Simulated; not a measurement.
# La5N: from a guess to a relaxed structure, part 2 of 3

Where does this trial cell of La5N go when cell and atoms are let free?

DFT PBE, scalar-relativistic, plane waves, PAW.

### 3 Final relaxation

input.yaml

```yaml
crystal:
  lattice:
    - [6.25264102, 0.0, 0.0]
    - [-3.12632051, 5.41494596, 0.0]
    - [0.0, 0.0, 5.1977429]
  atoms:
    - { symbol: La, position: [0.33333333, 0.66666667, 0.0] }
    - { symbol: La, position: [0.66666667, 0.33333333, 0.0] }
    - { symbol: La, position: [0.5, 0.0, 0.5] }
    - { symbol: La, position: [0.5, 0.5, 0.5] }
    - { symbol: La, position: [0.0, 0.5, 0.5] }
    - { symbol: "N", position: [0.0, 0.0, 0.0] }
basis:
  ecutwfc: 420
kpoints:
  mp_grid: { grid: [6, 6, 8] }
hamiltonian:
  xc: pbe
scf:
  occupations: { method: gaussian, width: 0.1 }
output:
  forces: true
  stress: true
  eigenvalues: true
  write_density: true
  write_potential: true
  elf: true
  volumetric_format: npy
relax:
  adjacent_minimum: "off"
  f_tol: 0.01
  max_steps: 80
  cell: { stress_tol: 0.05 }
```

On the command line:

```
> dft run input.yaml --threads 1 --pin off --max-ram 2560MiB --backend cpu --events-out ev --progress --plain --runs-dir out
```

Log:

```text
Warning: RAYON_NUM_THREADS=1 ignored (pool sized by the plan → 1); use --threads N
Engine: dft, aarch64-unknown-linux-gnu
Pseudopotentials: kind: paw
Pseudopotential: La, paw, valence charge 11, recommended cutoff 420 eV (normal), La.paw
Pseudopotential: N, paw, valence charge 5, recommended cutoff 420 eV (normal), N.paw
Functional definition: PBE
  parameter kappa = 0.804
  parameter beta = 0.06672455060314922
  exchange = pbe_x(kappa = kappa, mu = beta*pi^2/3)
  correlation = pbe_c(beta = beta)
Crystal: 6 atoms, lattice volume = 175.984 Å³
Basis set: ecut = 420 eV, 3449 PW (Γ), exchange–correlation on 90×90×72 points (8 copies of the dense FFT grid, shifted against one another)
Bands: 36, of which v1, the nominal top of the filled ones, is band 30 counted from 1 (29 counted from 0)
Symmetry: 24 space group operations
Space group: P6/mmm (ITA 191), of the structure as read, at distance tolerance 5.6e-5 Å
k-points: 35 of 288
Non-local potential: La, projectors of the file, l = 0: 3, l = 1: 2, l = 2: 2, l = 3: 3
Non-local potential: N, projectors of the file, l = 0: 2, l = 1: 2, l = 2: 1
PAW form: soft (Blöchl's): semilocal exchange-correlation on the pseudo side does not see the compensation charge
PAW one-centre angular grid: La, 590 points (default); XC on 64 Gauss nodes
PAW one-centre angular grid: N, 110 points (default); XC on 64 Gauss nodes
Initial density: superposition of atomic densities (neutral atoms: chi_scale 0, normalization atom), corrected by the library's trained network
Initial wavefunctions: pseudopotential atomic-orbital guess
Functional: x = pbe(κ = 0.804, μ = 0.2195149727645171), c = pbe(β = 0.06672455060314922)
SCF iter   1: F=—  HF=-31626.415729 eV  |F-HF|=—  |Δ(HF+E_count)|=         —  Δρ=1.97e-2  dr2=1.53e0  ethr=1.77e-3  ⟨swp⟩=4.2  Hψ=6026  notcnv=0
preconditioner: auto → Kerker (q_TF=auto, 2.280 Å⁻¹)  [metal: Δε(μ)=0.006 eV  Ē_g=11.229 eV  σ=0.100 eV  W_gap=0.03  n_scr=26 (ndim 8)  ℏωp=19.8 eV  f_vac=0.000  D(μ)=9.46/eV (n_scr^D=82)]
SCF iter   2: F=—  HF=-31626.312231 eV  |F-HF|=—  |Δ(HF+E_count)|=   1.03e-1  Δρ=5.95e-3  dr2=1.56e-1  ethr=1.77e-3  ⟨swp⟩=2.6  Hψ=1774  notcnv=0  defer=2
SCF iter   3: F=—  HF=-31626.308520 eV  |F-HF|=—  |Δ(HF+E_count)|=   3.71e-3  Δρ=2.54e-3  dr2=1.07e-2  ethr=2.60e-4  ⟨swp⟩=2.1  Hψ=1560  notcnv=0  defer=6
SCF iter   4: F=—  HF=-31626.308481 eV  |F-HF|=—  |Δ(HF+E_count)|=   3.96e-5  Δρ=1.39e-3  dr2=9.05e-3  ethr=1.79e-5  ⟨swp⟩=2.0  Hψ=2212  notcnv=0  defer=6
SCF iter   5: F=—  HF=-31626.308040 eV  |F-HF|=—  |Δ(HF+E_count)|=   4.41e-4  Δρ=5.98e-4  dr2=1.64e-3  ethr=1.51e-5  ⟨swp⟩=1.0  Hψ=1254  notcnv=0  defer=6
SCF iter   6: F=—  HF=-31626.307952 eV  |F-HF|=—  |Δ(HF+E_count)|=   8.76e-5  Δρ=8.11e-5  dr2=3.09e-5  ethr=2.73e-6  ⟨swp⟩=1.9  Hψ=1352  notcnv=0  defer=6
SCF iter   7: F=—  HF=-31626.307982 eV  |F-HF|=—  |Δ(HF+E_count)|=   2.92e-5  Δρ=4.54e-5  dr2=5.98e-6  ethr=5.15e-8  ⟨swp⟩=2.1  Hψ=2216  notcnv=0  defer=6
SCF iter   8: F=—  HF=-31626.307981 eV  |F-HF|=—  |Δ(HF+E_count)|=   2.26e-7  Δρ=1.41e-5  dr2=6.11e-7  ethr=9.96e-9  ⟨swp⟩=2.0  Hψ=1584  notcnv=0  defer=6
SCF iter   9: F=—  HF=-31626.307981 eV  |F-HF|=—  |Δ(HF+E_count)|=   6.43e-9  Δρ=8.50e-6  dr2=3.07e-7  ethr=1.67e-10  ⟨swp⟩=14.5  Hψ=10411  notcnv=0
SCF iter  10: F=—  HF=-31626.307981 eV  |F-HF|=—  |Δ(HF+E_count)|=   8.88e-9  Δρ=5.38e-6  dr2=1.09e-7  ethr=5.12e-10  ⟨swp⟩=1.0  Hψ=1253  notcnv=0
SCF iter  11: F=-31626.307981 eV  HF=-31626.307981 eV  |F-HF|=4.98e-9  |Δ(HF+E_count)|=   4.51e-9  Δρ=1.29e-6  dr2=6.10e-9  ethr=1.67e-10  ⟨swp⟩=9.0  Hψ=8300  notcnv=0
SCF 1 converged in 11 iterations: F = -31626.307981 eV  dr2 = 6.10e-9
relax step   1: F+E_penalty+E_count = -31626.30798134 eV  Δ(F+E_penalty+E_count) = +0.000e0 eV  max|allowed force component| = 2.082e-17 eV/Å  Δτ_max = 0.0000 Å  P = +3.862 GPa  Ω = 175.984 Å³  (11 SCF iters, dr2 threshold 1.00e-7 eV, accepted)
Crystal: 6 atoms, lattice volume = 186.318 Å³
Basis set: ecut = 420 eV, 3607 PW (Γ), exchange–correlation on 90×90×72 points (8 copies of the dense FFT grid, shifted against one another)
Initial density: handed on by an earlier stage of this run
Initial wavefunctions: those handed on with the density
SCF iter   1: F=—  HF=-31626.888778 eV  |F-HF|=—  |Δ(HF+E_count)|=         —  Δρ=2.19e-2  dr2=2.28e0  ethr=3.10e-3  ⟨swp⟩=10.9  Hψ=6120  notcnv=0
preconditioner: auto → Kerker (q_TF=auto, 2.259 Å⁻¹)  [metal: Δε(μ)=0.017 eV  Ē_g=11.190 eV  σ=0.100 eV  W_gap=0.09  n_scr=26 (ndim 8)  ℏωp=19.2 eV  f_vac=0.000  D(μ)=8.14/eV (n_scr^D=70)]
SCF iter   2: F=—  HF=-31626.724645 eV  |F-HF|=—  |Δ(HF+E_count)|=   1.64e-1  Δρ=7.05e-3  dr2=3.13e-1  ethr=3.10e-3  ⟨swp⟩=2.4  Hψ=1665  notcnv=0  defer=2
SCF iter   3: F=—  HF=-31626.700653 eV  |F-HF|=—  |Δ(HF+E_count)|=   2.40e-2  Δρ=3.34e-3  dr2=3.05e-2  ethr=5.21e-4  ⟨swp⟩=2.7  Hψ=1711  notcnv=0  defer=4
SCF iter   4: F=—  HF=-31626.697684 eV  |F-HF|=—  |Δ(HF+E_count)|=   2.97e-3  Δρ=2.06e-3  dr2=2.35e-2  ethr=5.08e-5  ⟨swp⟩=2.4  Hψ=1806  notcnv=0  defer=4
SCF iter   5: F=—  HF=-31626.696064 eV  |F-HF|=—  |Δ(HF+E_count)|=   1.62e-3  Δρ=5.48e-4  dr2=2.06e-3  ethr=3.91e-5  ⟨swp⟩=1.1  Hψ=1276  notcnv=0  defer=4
SCF iter   6: F=—  HF=-31626.695969 eV  |F-HF|=—  |Δ(HF+E_count)|=   9.50e-5  Δρ=1.47e-4  dr2=9.52e-5  ethr=3.43e-6  ⟨swp⟩=2.0  Hψ=1460  notcnv=0  defer=4
SCF iter   7: F=—  HF=-31626.696052 eV  |F-HF|=—  |Δ(HF+E_count)|=   8.33e-5  Δρ=4.43e-5  dr2=1.13e-5  ethr=1.59e-7  ⟨swp⟩=2.0  Hψ=1681  notcnv=0  defer=4
SCF iter   8: F=—  HF=-31626.696054 eV  |F-HF|=—  |Δ(HF+E_count)|=   1.94e-6  Δρ=1.89e-5  dr2=1.79e-6  ethr=1.88e-8  ⟨swp⟩=2.0  Hψ=2097  notcnv=0  defer=4
SCF iter   9: F=-31626.696054 eV  HF=-31626.696054 eV  |F-HF|=2.82e-7  |Δ(HF+E_count)|=   1.81e-7  Δρ=1.03e-5  dr2=3.55e-7  ethr=1.00e-9  ⟨swp⟩=15.7  Hψ=11479  notcnv=0
SCF 2 converged in 9 iterations: F = -31626.696054 eV  dr2 = 3.55e-7
relax step   2: F+E_penalty+E_count = -31626.69605379 eV  Δ(F+E_penalty+E_count) = -3.881e-1 eV  max|allowed force component| = 2.891e-18 eV/Å  Δτ_max = 0.0000 Å  P = +1.731 GPa  Ω = 186.318 Å³  energy of the carried Pulay correction = -3.424e-3 eV  (9 SCF iters, dr2 threshold 6.00e-7 eV, accepted)
Crystal: 6 atoms, lattice volume = 191.877 Å³
Basis set: ecut = 420 eV, 3775 PW (Γ), exchange–correlation on 90×90×72 points (8 copies of the dense FFT grid, shifted against one another)
iter 1 solved again at ethr=1.36e-3 eV; its pass at ethr=3.10e-3 eV (dr2=8.17e-1 eV) is discarded
SCF iter   1: F=—  HF=-31626.990479 eV  |F-HF|=—  |Δ(HF+E_count)|=         —  Δρ=1.24e-2  dr2=8.21e-1  ethr=1.36e-3  ⟨swp⟩=1.1  Hψ=8515  notcnv=0
preconditioner: auto → Kerker (q_TF=auto, 2.248 Å⁻¹)  [metal: Δε(μ)=0.010 eV  Ē_g=11.192 eV  σ=0.100 eV  W_gap=0.05  n_scr=28 (ndim 8)  ℏωp=19.0 eV  f_vac=0.000  D(μ)=8.41/eV (n_scr^D=70)]
SCF iter   2: F=—  HF=-31626.922812 eV  |F-HF|=—  |Δ(HF+E_count)|=   6.77e-2  Δρ=4.71e-3  dr2=1.29e-1  ethr=1.36e-3  ⟨swp⟩=3.3  Hψ=1504  notcnv=0
SCF iter   3: F=—  HF=-31626.910647 eV  |F-HF|=—  |Δ(HF+E_count)|=   1.22e-2  Δρ=1.42e-3  dr2=6.64e-3  ethr=2.15e-4  ⟨swp⟩=2.1  Hψ=1513  notcnv=0
SCF iter   4: F=—  HF=-31626.909668 eV  |F-HF|=—  |Δ(HF+E_count)|=   9.80e-4  Δρ=5.34e-4  dr2=1.91e-3  ethr=1.11e-5  ⟨swp⟩=2.1  Hψ=2323  notcnv=0
SCF iter   5: F=—  HF=-31626.909495 eV  |F-HF|=—  |Δ(HF+E_count)|=   1.73e-4  Δρ=2.04e-4  dr2=1.50e-4  ethr=3.18e-6  ⟨swp⟩=1.9  Hψ=1645  notcnv=0
SCF iter   6: F=—  HF=-31626.909489 eV  |F-HF|=—  |Δ(HF+E_count)|=   5.18e-6  Δρ=7.17e-5  dr2=2.07e-5  ethr=2.50e-7  ⟨swp⟩=2.0  Hψ=1735  notcnv=0
SCF iter   7: F=—  HF=-31626.909491 eV  |F-HF|=—  |Δ(HF+E_count)|=   1.39e-6  Δρ=3.53e-5  dr2=6.34e-6  ethr=3.46e-8  ⟨swp⟩=2.1  Hψ=1708  notcnv=0
SCF iter   8: F=-31626.909491 eV  HF=-31626.909491 eV  |F-HF|=9.07e-8  |Δ(HF+E_count)|=   2.00e-7  Δρ=1.05e-5  dr2=4.60e-7  ethr=1.00e-9  ⟨swp⟩=14.6  Hψ=13367  notcnv=0
SCF 3 converged in 8 iterations: F = -31626.909491 eV  dr2 = 4.60e-7
relax step   3: F+E_penalty+E_count = -31626.90949115 eV  Δ(F+E_penalty+E_count) = -2.134e-1 eV  max|allowed force component| = 1.046e-17 eV/Å  Δτ_max = 0.0000 Å  P = +0.728 GPa  Ω = 191.877 Å³  energy of the carried Pulay correction = -5.204e-3 eV  (8 SCF iters, dr2 threshold 6.00e-7 eV, accepted)
[... 14 lines left out ...]
relax step   4: F+E_penalty+E_count = -31626.99052014 eV  Δ(F+E_penalty+E_count) = -8.103e-2 eV  max|allowed force component| = 5.204e-18 eV/Å  Δτ_max = 0.0000 Å  P = +0.242 GPa  Ω = 195.522 Å³  energy of the carried Pulay correction = -6.352e-3 eV  (8 SCF iters, dr2 threshold 6.00e-7 eV, accepted)
[... 13 lines left out ...]
relax step   5: F+E_penalty+E_count = -31626.99946819 eV  Δ(F+E_penalty+E_count) = -8.948e-3 eV  max|allowed force component| = 4.433e-18 eV/Å  Δτ_max = 0.0000 Å  P = -0.023 GPa  Ω = 197.821 Å³  energy of the carried Pulay correction = -7.061e-3 eV  (8 SCF iters, dr2 threshold 6.00e-7 eV, accepted)
[... 12 lines left out ...]
relax step   6: F+E_penalty+E_count = -31626.99969546 eV  Δ(F+E_penalty+E_count) = -2.273e-4 eV  max|allowed force component| = 2.303e-17 eV/Å  Δτ_max = 0.0000 Å  P = +0.005 GPa  Ω = 197.645 Å³  energy of the carried Pulay correction = -7.010e-3 eV  (8 SCF iters, dr2 threshold 9.12e-9 eV, accepted)
[... 15 lines left out ...]
relax step   7: F+E_penalty+E_count = -31627.04232331 eV  Δ(F+E_penalty+E_count) = -4.263e-2 eV  max|allowed force component| = 2.130e-17 eV/Å  Δτ_max = 0.0000 Å  P = +0.281 GPa  Ω = 197.645 Å³  stress off target by 6.81e-1 GPa  SCF on the basis re-selected at this cell (its energy is not comparable with the rows above)  (9 SCF iters)
[... 14 lines left out ...]
relax step   8: F+E_penalty+E_count = -31627.05116209 eV  Δ(F+E_penalty+E_count) = -8.839e-3 eV  max|allowed force component| = 1.099e-17 eV/Å  Δτ_max = 0.0000 Å  P = +0.072 GPa  Ω = 200.172 Å³  energy of the carried Pulay correction = -7.441e-4 eV  (7 SCF iters, dr2 threshold 6.00e-7 eV, accepted)
[... 12 lines left out ...]
relax step   9: F+E_penalty+E_count = -31627.05225274 eV  Δ(F+E_penalty+E_count) = -1.091e-3 eV  max|allowed force component| = 8.095e-18 eV/Å  Δτ_max = 0.0000 Å  P = -0.016 GPa  Ω = 201.418 Å³  energy of the carried Pulay correction = -1.132e-3 eV  (7 SCF iters, dr2 threshold 1.34e-7 eV, accepted)
iter 1 solved again at ethr=2.69e-7 eV; its pass at ethr=3.10e-3 eV (dr2=1.61e-4 eV) is discarded
SCF iter   1: F=—  HF=-31627.053592 eV  |F-HF|=—  |Δ(HF+E_count)|=         —  Δρ=6.35e-5  dr2=5.20e-6  ethr=2.69e-7  ⟨swp⟩=5.3  Hψ=10516  notcnv=0
preconditioner: auto → Kerker (q_TF=auto, 2.230 Å⁻¹)  [metal: Δε(μ)=0.010 eV  Ē_g=11.188 eV  σ=0.100 eV  W_gap=0.06  n_scr=28 (ndim 8)  ℏωp=18.4 eV  f_vac=0.000  D(μ)=11.78/eV (n_scr^D=120)]
SCF iter   2: F=—  HF=-31627.053640 eV  |F-HF|=—  |Δ(HF+E_count)|=   4.80e-5  Δρ=2.85e-5  dr2=5.41e-7  ethr=8.66e-9  ⟨swp⟩=2.0  Hψ=1582  notcnv=0
SCF iter   3: F=—  HF=-31627.053642 eV  |F-HF|=—  |Δ(HF+E_count)|=   2.47e-6  Δρ=5.24e-6  dr2=1.76e-8  ethr=9.01e-10  ⟨swp⟩=2.0  Hψ=2175  notcnv=0
SCF iter   4: F=—  HF=-31627.053642 eV  |F-HF|=—  |Δ(HF+E_count)|=   9.60e-8  Δρ=9.68e-7  dr2=3.14e-9  ethr=2.94e-11  ⟨swp⟩=2.4  Hψ=1940  notcnv=0
SCF iter   5: F=—  HF=-31627.053642 eV  |F-HF|=—  |Δ(HF+E_count)|=   1.01e-9  Δρ=3.10e-7  dr2=4.45e-10  ethr=5.23e-12  ⟨swp⟩=2.0  Hψ=1592  notcnv=0
SCF iter   6: F=-31627.053642 eV  HF=-31627.053642 eV  |F-HF|=3.64e-12  |Δ(HF+E_count)|=  1.56e-10  Δρ=8.59e-8  dr2=2.63e-11  ethr=1.00e-12  ⟨swp⟩=7.1  Hψ=7708  notcnv=0
SCF 10 converged in 6 iterations: F = -31627.053642 eV  dr2 = 2.63e-11
relax step  10: F+E_penalty+E_count = -31627.05364225 eV  Δ(F+E_penalty+E_count) = -1.390e-3 eV  max|allowed force component| = 7.903e-18 eV/Å  Δτ_max = 0.0000 Å  P = -0.016 GPa  Ω = 201.418 Å³  stress off target by 1.95e-2 GPa  SCF on the basis re-selected at this cell (its energy is not comparable with the rows above)  (6 SCF iters)
basis re-selected at this cell: Δ(F+E_penalty+E_count) = -1.390e-3 eV, ΔP = +0.001 GPa vs the last step (what re-selecting the basis moved, of the pressure what is left beyond the Pulay correction that the steps carried, after the strain that the cell walked since its last selection, with what the two solves' SCF thresholds leave and, on support functions, any second-order correction that the steps lacked; it is no measure of the basis error at this ecutwfc). This SCF's stress stands 1.95e-2 GPa from its target on what of the cell is left free (relax.cell.stress_tol is 5.00e-2 GPa) and its largest allowed force component is 7.90e-18 eV/Å (relax.f_tol is 1.00e-2 eV/Å): within both
SCF converged after 6 iterations
Free energy (F): -31627.053642 eV
Harris-Foulkes:  -31627.053642 eV  (|F-HF|=3.64e-12)
Internal energy: -31626.994745 eV  (E = F + TS)
E sigma→0 (E₀):  -31627.024194 eV
Entropy (-TS):   -0.058897 eV (-9.816 meV/atom)
Fermi energy:    9.959773 eV
--- Per-component energies (eV) ---
  E_band       = -262.615367
  E_kinetic    = 1098.619887
  E_local      = -2263.347290  (includes V_loc(G=0)·N_el)
  E_nonlocal   = 523.009243
  E_hartree    = 762.677914
  E_xc         = -756.939160
  E_vxc        = -814.832383  (∫ρ·V_xc dr)
  E_paw        = -27206.610715  (= ΣΔE_a)
  E_vpaw       = -331.420797  (= ΣTr[D̂ρ^β])
  E_aug_tail   = 0.000076  (compensation charges beyond the density's cutoff)
  E_ewald      = -3784.404700
  E_smearing   = -0.058897  (= −TS)
  E_closure    = 0.000000  (closes the sum)
  Σ components = -31627.053642   (vs F -31627.053642, Δ=0.00e0)
--- Forces (eV/Å), atoms counted from 1 ---
  atom   1  La     0.00000000     0.00000000    -0.00000000
  atom   2  La    -0.00000000    -0.00000000     0.00000000
  atom   3  La    -0.00000000     0.00000000    -0.00000000
  atom   4  La    -0.00000000     0.00000000     0.00000000
  atom   5  La    -0.00000000     0.00000000    -0.00000000
  atom   6  N      0.00000000    -0.00000000     0.00000000
  max |Σ_I F_I| component: 1.16e-18 eV/Å
--- Stress (GPa, compression-positive) ---
       -0.013937       0.000000       0.000000
        0.000000      -0.013937      -0.000000
        0.000000      -0.000000      -0.019475
  P = ⅓ Tr σ = -0.0158 GPa (-0.158 kbar)
--- Band table (eV; the first three rows and the last of 35) ---
  k-point 0: bands = ["-23.1222", "-22.8639", "-22.8137", "-22.1747", "-22.1747", "-8.8343", "-7.6223", "-7.4373", "-7.4373", "-7.0881", "-7.0881", "-6.5676", "-6.2755", "-6.2755", "-5.9838", "-5.9838", "-5.7667", "-5.1404", "-4.5309", "-4.5309", "-1.7777", "7.5514", "8.0088", "8.5925", "8.5925", "8.6691", "9.1503", "9.3267", "9.4050", "9.4050", "9.4932", "9.4932", "10.5367", "10.5367", "10.8150", "10.8702"]
  k-point 1: bands = ["-23.1128", "-22.8740", "-22.8136", "-22.1747", "-22.1747", "-8.8491", "-7.5610", "-7.4349", "-7.4349", "-7.1101", "-7.1101", "-6.5421", "-6.2784", "-6.2784", "-5.9551", "-5.9551", "-5.8501", "-5.1403", "-4.5318", "-4.5318", "-1.7766", "7.5913", "8.0904", "8.3847", "8.5361", "8.5361", "9.0725", "9.4778", "9.4778", "9.5023", "9.5416", "9.5416", "10.1453", "10.1453", "10.7054", "11.0512"]
  k-point 2: bands = ["-23.0860", "-22.9027", "-22.8135", "-22.1746", "-22.1746", "-8.8836", "-7.4289", "-7.4289", "-7.3834", "-7.1592", "-7.1592", "-6.4815", "-6.2856", "-6.2856", "-6.0799", "-5.8898", "-5.8898", "-5.1403", "-4.5340", "-4.5340", "-1.7742", "7.6292", "7.8807", "8.3223", "8.4371", "8.4371", "9.1388", "9.3673", "9.3673", "9.7581", "9.7934", "9.7934", "9.8687", "9.8687", "10.4805", "11.3064"]
  k-point 34: bands = ["-22.9116", "-22.9116", "-22.6039", "-22.6039", "-22.1800", "-7.5382", "-7.5382", "-7.3185", "-6.9588", "-6.8749", "-6.8749", "-6.5363", "-6.5363", "-6.1920", "-6.1920", "-6.1774", "-5.8422", "-5.8422", "-5.8181", "-5.2239", "-1.7379", "8.3322", "8.7226", "8.7226", "8.8476", "8.8476", "9.3028", "9.6809", "9.6809", "9.7046", "10.2331", "10.2331", "10.2336", "10.2336", "10.5910", "11.1221"]
--- Relaxed structure (8 steps of the walk, 8 accepted, 2 SCFs on fresh bases) ---
  F+E_penalty+E_count = -31627.05364225 eV   max|allowed force component| = 7.903e-18 eV/Å   (the final SCF, on the basis selected at the relaxed cell)
  cell:  # Å, volume = 201.4181 Å³
    - [6.101782773266768, -6.665868936431519e-36, -2.0558626743757007e-17]
    - [-3.050891386633384, 5.284298890023285, 1.0279313371878502e-17]
    - [-1.7090131336409095e-17, -1.4290731549470398e-33, 6.246754796245466]
  atoms:
    - { symbol: La, position: [0.33333333333333337, 0.6666666666666667, -1.619666197448592e-34] }
    - { symbol: La, position: [0.6666666666666667, 0.33333333333333337, 1.925929944387236e-34] }
    - { symbol: La, position: [0.5000000000000001, 6.054405058395495e-35, 0.5] }
    - { symbol: La, position: [0.5000000000000001, 0.5000000000000001, 0.5] }
    - { symbol: La, position: [1.4004211532475937e-18, 0.5000000000000001, 0.5] }
    - { symbol: N, position: [-4.010928134490023e-35, 2.3309922585867422e-35, 8.04105849404432e-39] }
```

Run time: 3.7 min. Hardware: 1 thread of Arm Neoverse V1, shared host; peak memory 0.56 GiB.

Relaxation path:

| step | energy from step 1 (eV/cell) | largest force component (eV/Å) | pressure (GPa) | volume (Å³) |
| --- | --- | --- | --- | --- |
| 1 | 0.0000 | 0.0000 | 3.86 | 175.98 |
| 2 | -0.3881 | 0.0000 | 1.73 | 186.32 |
| 3 | -0.6015 | 0.0000 | 0.73 | 191.88 |
| 4 | -0.6825 | 0.0000 | 0.24 | 195.52 |
| 5 | -0.6915 | 0.0000 | -0.02 | 197.82 |
| 6 | -0.6917 | 0.0000 | 0.01 | 197.65 |
| 7 | -0.7343 | 0.0000 | 0.28 | 197.65 |
| 8 | -0.7432 | 0.0000 | 0.07 | 200.17 |
| 9 | -0.7443 | 0.0000 | -0.02 | 201.42 |
| 10 | -0.7457 | 0.0000 | -0.02 | 201.42 |

Step 1 is the start. Steps 7, 10 each repeat the geometry before them on a plane-wave basis chosen anew, so the energy can jump there without any move.

|  | before | after | change |
| --- | --- | --- | --- |
| a (Å) | 6.253 | 6.102 | -2.4 % |
| b (Å) | 6.253 | 6.102 | -2.4 % |
| c (Å) | 5.198 | 6.247 | +20.2 % |
| volume (Å³/atom) | 29.33 | 33.57 | +14.5 % |
| shortest distance (Å) | 3.126 | 3.051 | -2.4 % |
| space group (0.01 Å) | P6/mmm | P6/mmm | same |


Forces and stress were held to the start's 24 operations: a distortion of lower symmetry was not tested.

Density in a lattice plane of the grid's cell (edges 6.10 and 6.10 Å, at 0.000 of the third edge), which holds La and N.

Ten even steps from '0' (0.06 e/Å³) to '9' (3.48 e/Å³):
```
962000000000000000001369
420000000000000000001245
100000001222100000000111
000000123443210000000000
000001344444310000000000
000013443444200000000000
000024433443100000000000
000134444432000000000000
000124444310000000110000
000112322100000122321100
000001100000001344442100
000000000000023444443100
000000000000134433442000
000000000000244434431000
000000000001344444310000
000000000001234432100000
111100000000122210000000
454210000000000000000002
996310000000000000000026
995200000000000000000259
```
Columns run along the first of these edges and rows up along the second, over one cell in 24 and 20 even steps from the bottom left corner. Atoms in the plane (fractional): La at (0.33, 0.67), La at (0.67, 0.33), N at (1.00, 0.00).

ELF in the same plane.

Values, 12 rows by 12 columns:
```
0.79 0.78 0.38 0.10 0.13 0.28 0.27 0.11 0.10 0.37 0.79 0.81
0.71 0.38 0.09 0.28 0.74 0.82 0.75 0.26 0.09 0.37 0.70 0.79
0.26 0.10 0.28 0.81 0.58 0.61 0.82 0.26 0.10 0.25 0.37 0.37
0.10 0.13 0.74 0.58 0.01 0.60 0.73 0.12 0.10 0.10 0.09 0.10
0.06 0.28 0.82 0.61 0.60 0.82 0.29 0.06 0.12 0.26 0.26 0.11
0.06 0.27 0.75 0.82 0.73 0.29 0.07 0.29 0.73 0.82 0.75 0.27
0.06 0.11 0.26 0.26 0.12 0.06 0.29 0.82 0.60 0.61 0.82 0.28
0.10 0.10 0.09 0.10 0.10 0.12 0.73 0.60 0.01 0.58 0.74 0.13
0.26 0.37 0.37 0.25 0.10 0.26 0.82 0.61 0.58 0.81 0.28 0.10
0.71 0.79 0.70 0.37 0.09 0.26 0.75 0.82 0.74 0.28 0.09 0.38
0.79 0.81 0.79 0.37 0.10 0.11 0.27 0.28 0.13 0.10 0.38 0.78
0.07 0.79 0.71 0.26 0.10 0.06 0.06 0.06 0.10 0.26 0.71 0.79
```
Columns run along the first of these edges and rows up along the second, over one cell in 12 and 12 even steps from the bottom left corner. Atoms in the plane (fractional): La at (0.33, 0.67), La at (0.67, 0.33), N at (1.00, 0.00).

Both are smooth fields of the valence electrons: close to the nuclei they are not physical.

The highest ELF values outside the cores: 0.86 beside N, off the lines to its neighbours, 0.7 Å from N.

[end of part 2 of 3]
